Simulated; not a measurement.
# TiCO (singlet): correlated methods under varied settings at a displaced geometry (v1)

What do other methods and options give for TiCO (singlet) at this geometry, and how long do they take?

Method: the settings change from run to run; program: unnamed code, Gaussian basis.

15 further runs of the same task are left out: 6 that didn't finish, 9 set aside as unsound or not needed. Runs told in other sessions of the task aren't counted.

### Step 1. What is computed

The geometry is a PBE0/def2-TZVP stationary point (not a proven minimum) with its atoms shifted at random (size 0.040 Å).

3 atoms, charge 0, spin multiplicity 1.

Atoms are counted from 1 here; the program's logs count them from 0.

Bond lengths: Ti1–C2 2.073 Å, Ti1–O3 2.007 Å, C2–O3 1.280 Å. Angles: C2–Ti1–O3 36.5°, Ti1–C2–O3 68.9°, Ti1–O3–C2 74.6°.

### Step 2. CCSDT(Q)/B on UHF/STO-3G

Contents of in.yaml:

```yaml
crystal:
  periodic: [false, false, false]
  atoms:
    - {symbol: Ti, position_ang: [-0.009806, -0.013885, 0.713933]}
    - {symbol: C, position_ang: [-0.010639, -0.706332, -1.240462]}
    - {symbol: O, position_ang: [0.037325, 0.571783, -1.204735]}
basis:
  gaussian: {orbitals: STO-3G}
magnetization: {spin_polarized: true, initial_magnetization: 0}
correlation: {method: ccsdt_q_b, electrons: outside_noble_gas}
accuracy: high
```

Launch:

```console
$ dft run in.yaml --threads 1 --pin off --events-out ev --progress --plain --max-ram 2393MiB
```

Log, shortened:

```text
Functional definition: HF
  name "HF"
  cite "Fock, Z. Phys. 61, 126 (1930) doi:10.1007/BF01340294"
  parent pbe
[...]
585 factors; integrals over basis functions are off by at most 4.9e-9 eV
[...]
mean field -25874.45877637 eV, -950.8688216936 hartree, gradient 6.6e-8 eV, S^2 1.381269; 45 other end points of the search recorded, 0 dependent functions left out
determinant -25874.45877637 eV, -950.8688216936 hartree, with singles and doubles -25879.36826944 eV, -951.0492422362 hartree
determinant -25874.41334490 eV, -950.8671521177 hartree, with singles and doubles -25879.25385531 eV, -951.0450375944 hartree
determinant -25874.32581405 eV, -950.8639354182 hartree, with singles and doubles -25879.20126920 eV, -951.0431050906 hartree
determinant -25874.32354795 eV, -950.8638521408 hartree, with singles and doubles -25879.22859264 eV, -951.0441092085 hartree
determinant -25874.27406311 eV, -950.8620336065 hartree, with singles and doubles -25879.57484501 eV, -951.0568337484 hartree
determinant -25874.27324989 eV, -950.8620037211 hartree, with singles and doubles -25879.28480896 eV, -951.0461751200 hartree
determinant -25874.22064806 eV, -950.8600706396 hartree, with singles and doubles -25879.69503757 eV, -951.0612507432 hartree
determinant -25874.21700731 eV, -950.8599368446 hartree, with singles and doubles -25879.65550517 eV, -951.0597979544 hartree
[...]
determinant -25874.45877637 eV, -950.8688216936 hartree, with singles and doubles -25879.66107948 eV, -951.0600028065 hartree
determinant -25874.41334490 eV, -950.8671521177 hartree, with singles and doubles -25879.36892059 eV, -951.0492661656 hartree
determinant -25874.27406311 eV, -950.8620336065 hartree, with singles and doubles -25879.72121727 eV, -951.0622128294 hartree
determinant -25874.27324989 eV, -950.8620037211 hartree, with singles and doubles -25879.39103871 eV, -951.0500789913 hartree
determinant -25874.22064806 eV, -950.8600706396 hartree, with singles and doubles -25879.77074353 eV, -951.0640328860 hartree
determinant -25874.21700731 eV, -950.8599368446 hartree, with singles and doubles -25879.79046123 eV, -951.0647574983 hartree
determinant -25874.21209795 eV, -950.8597564289 hartree, with singles and doubles -25879.78575287 eV, -951.0645844691 hartree
determinant -25874.19993127 eV, -950.8593093116 hartree, with singles and doubles -25879.78636471 eV, -951.0646069537 hartree
determinant -25874.09046824 eV, -950.8552866194 hartree, with singles and doubles -25879.79278761 eV, -951.0648429909 hartree
11 core orbitals not correlated: weight in the atoms' cores, before any rotation towards them, 0.997 or more for the frozen orbitals, at most 0.002 for the correlated occupied ones
reference -25874.09046824 eV, -950.8552866194 hartree; 7, 7 occupied and 10, 10 virtual orbitals, 585 factors
second order -4.63254557 eV of doubles, -0.00000000 eV of singles
cycle   1  -4.95391356 eV  change   -3.2e-1 eV  update   1.7e-1
[...]
cycle  57  -6.12249086 eV  change   -1.1e-9 eV  update   1.6e-9
perturbative correction 0.00350602 eV, 0.0001288438 hartree
Total energy: -25880.20945308 eV, -951.0801551646 hartree
```

Wall time 27 s (1 thread of Arm Neoverse V2, shared host).

From the report: ⟨S²⟩ of the determinant 0.000 (pure singlet: 0.00); correlation -6.1190 eV; T1 0.051; largest double amplitude 0.20.

### Step 3. BCCD on RHF/def2-SVP

Contents of in.yaml:

```yaml
crystal:
  periodic: [false, false, false]
  atoms:
    - {symbol: Ti, position_ang: [-0.009806, -0.013885, 0.713933]}
    - {symbol: C, position_ang: [-0.010639, -0.706332, -1.240462]}
    - {symbol: O, position_ang: [0.037325, 0.571783, -1.204735]}
basis:
  gaussian: {orbitals: def2-SVP}
magnetization: {spin_polarized: false}
correlation: {method: bccd, electrons: outside_noble_gas}
accuracy: high
scf: {lower_state_search: light}
```

Launched as before.

Log, shortened:

```text
Functional definition: HF
  name "HF"
  cite "Fock, Z. Phys. 61, 126 (1930) doi:10.1007/BF01340294"
  parent pbe
[...]
1331 factors; integrals over basis functions are off by at most 4.2e-9 eV
[...]
mean field -26143.96189053 eV, -960.7728784630 hartree, gradient 3.7e-8 eV, S^2 0.000000; 12 other end points of the search recorded, 0 dependent functions left out; unrestricted orbitals would lower it
[...]
determinant -26143.96189053 eV, -960.7728784630 hartree, with singles and doubles -26155.52288911 eV, -961.1977373247 hartree
determinant -26143.46458826 eV, -960.7546029416 hartree, with singles and doubles -26154.50638227 eV, -961.1603813874 hartree
determinant -26142.76087500 eV, -960.7287419563 hartree, with singles and doubles -26153.54215406 eV, -961.1249466540 hartree
determinant -26142.68411321 eV, -960.7259210127 hartree, with singles and doubles -26153.91467987 eV, -961.1386367252 hartree
unrestricted determinant -26146.57340642 eV, -960.8688499019 hartree, S^2 1.8523
11 core orbitals not correlated: weight in the atoms' cores, before any rotation towards them, 0.990 or more for the frozen orbitals, at most 0.010 for the correlated occupied ones
reference -26143.96189053 eV, -960.7728784630 hartree; 7, 7 occupied and 41, 41 virtual orbitals, 1331 factors
second order -10.63375893 eV of doubles, -0.00000000 eV of singles
cycle   1  -11.46414201 eV  change    9.7e-2 eV  update   6.4e-2
[...]
cycle  50  -11.60260461 eV  change   4.4e-10 eV  update  8.6e-10
WARN: the results are in doubt because among natural orbitals full CI differs from the method by -0.092 eV
Total energy: -26155.56449513 eV, -961.1992663178 hartree
In doubt: among natural orbitals full CI differs from the method by -0.092 eV
```

Run time: 40 s. Hardware: 1 thread of Arm Neoverse V2, shared host.

From the report: correlation -11.6026 eV; largest double amplitude 0.32. The program marks this result as in doubt; its last lines say why.

### Step 4. CCSDT(Q)/B/6-31G

Contents of in.yaml:

```yaml
crystal:
  periodic: [false, false, false]
  atoms:
    - {symbol: Ti, position_ang: [-0.009806, -0.013885, 0.713933]}
    - {symbol: C, position_ang: [-0.010639, -0.706332, -1.240462]}
    - {symbol: O, position_ang: [0.037325, 0.571783, -1.204735]}
basis:
  gaussian: {orbitals: 6-31G}
magnetization: {spin_polarized: false}
hamiltonian: {xc: {name: PBE0}}
correlation: {method: ccsdt_q_b, electrons: outside_noble_gas}
output: {forces: true}
```

The command is unchanged.

Log, shortened:

```text
Functional definition: PBE0
  name "PBE0"
  cite "Adamo & Barone, J. Chem. Phys. 110, 6158 (1999) doi:10.1063/1.478522"
  cite "Perdew, Burke & Ernzerhof, Phys. Rev. Lett. 77, 3865 (1996) doi:10.1103/PhysRevLett.77.3865"
  parent pbe
[...]
1021 factors; integrals over basis functions are off by at most 8.0e-8 eV
[...]
mean field -26182.38188232 eV, -962.1847871193 hartree, gradient 1.1e-6 eV, S^2 0.000000; 6 other end points of the search recorded, 0 dependent functions left out; unrestricted orbitals would lower it
[...]
unrestricted determinant -26148.33674886 eV, -960.9336515414 hartree, S^2 1.8491
11 core orbitals not correlated: weight in the atoms' cores, before any rotation towards them, 0.983 or more for the frozen orbitals, at most 0.016 for the correlated occupied ones
reference -26145.33173786 eV, -960.8232194242 hartree; 7, 7 occupied and 29, 29 virtual orbitals, 1021 factors
second order -9.60531281 eV of doubles, -0.48562970 eV of singles
cycle   1  -8.45757598 eV  change     1.6e0 eV  update   2.3e-1
[...]
cycle  49  -10.44735195 eV  change   -5.5e-8 eV  update   1.5e-7
perturbative correction -0.13346367 eV, -0.0049046993 hartree
[...]
Total energy: -26155.91255348 eV, -961.2120572262 hartree
Atom 0 at    -0.009806    -0.013885     0.713933 Å, force    -0.013997     0.177147     1.593201 eV/Å
Atom 1 at    -0.010639    -0.706332    -1.240462 Å, force    -0.035893    -1.301426    -1.032353 eV/Å
Atom 2 at     0.037325     0.571783    -1.204735 Å, force     0.049890     1.124279    -0.560848 eV/Å
Dipole moment:    -0.002821     0.042117     0.339795 e Å
```

It took 3.5 min on 1 thread of Arm Neoverse V2, shared host; peak memory 0.96 GiB.

From the report: correlation -10.5808 eV; T1 0.044; largest double amplitude 0.29. The orbitals are Kohn-Sham ones, so correlation energy and T1 don't compare with those on Hartree-Fock orbitals.

### Step 5. All runs side by side

 † marks a result that the program doubts.

| level | correlated | functions | energy (eV) | time |
| --- | --- | --- | --- | --- |
| CCSDT(Q)/B on UHF/STO-3G | outside noble gas | 28 | -25880.2095 | 27 s |
| BCCD on RHF/def2-SVP † | outside noble gas | 59 | -26155.5645 | 40 s |
| CCSDT(Q)/B/6-31G (on PBE0 orbitals) | outside noble gas | 47 | -26155.9126 | 3.5 min |

### Step 6. What came out

| quantity | value |
| --- | --- |
| runs | 3 |
| quickest | CCSDT(Q)/B on UHF/STO-3G, 27 s |
| slowest | CCSDT(Q)/B/6-31G (on PBE0 orbitals), 3.5 min |

**Reading.** Total energies in different bases, with other cores or another treatment of relativity can't be set against each other. 
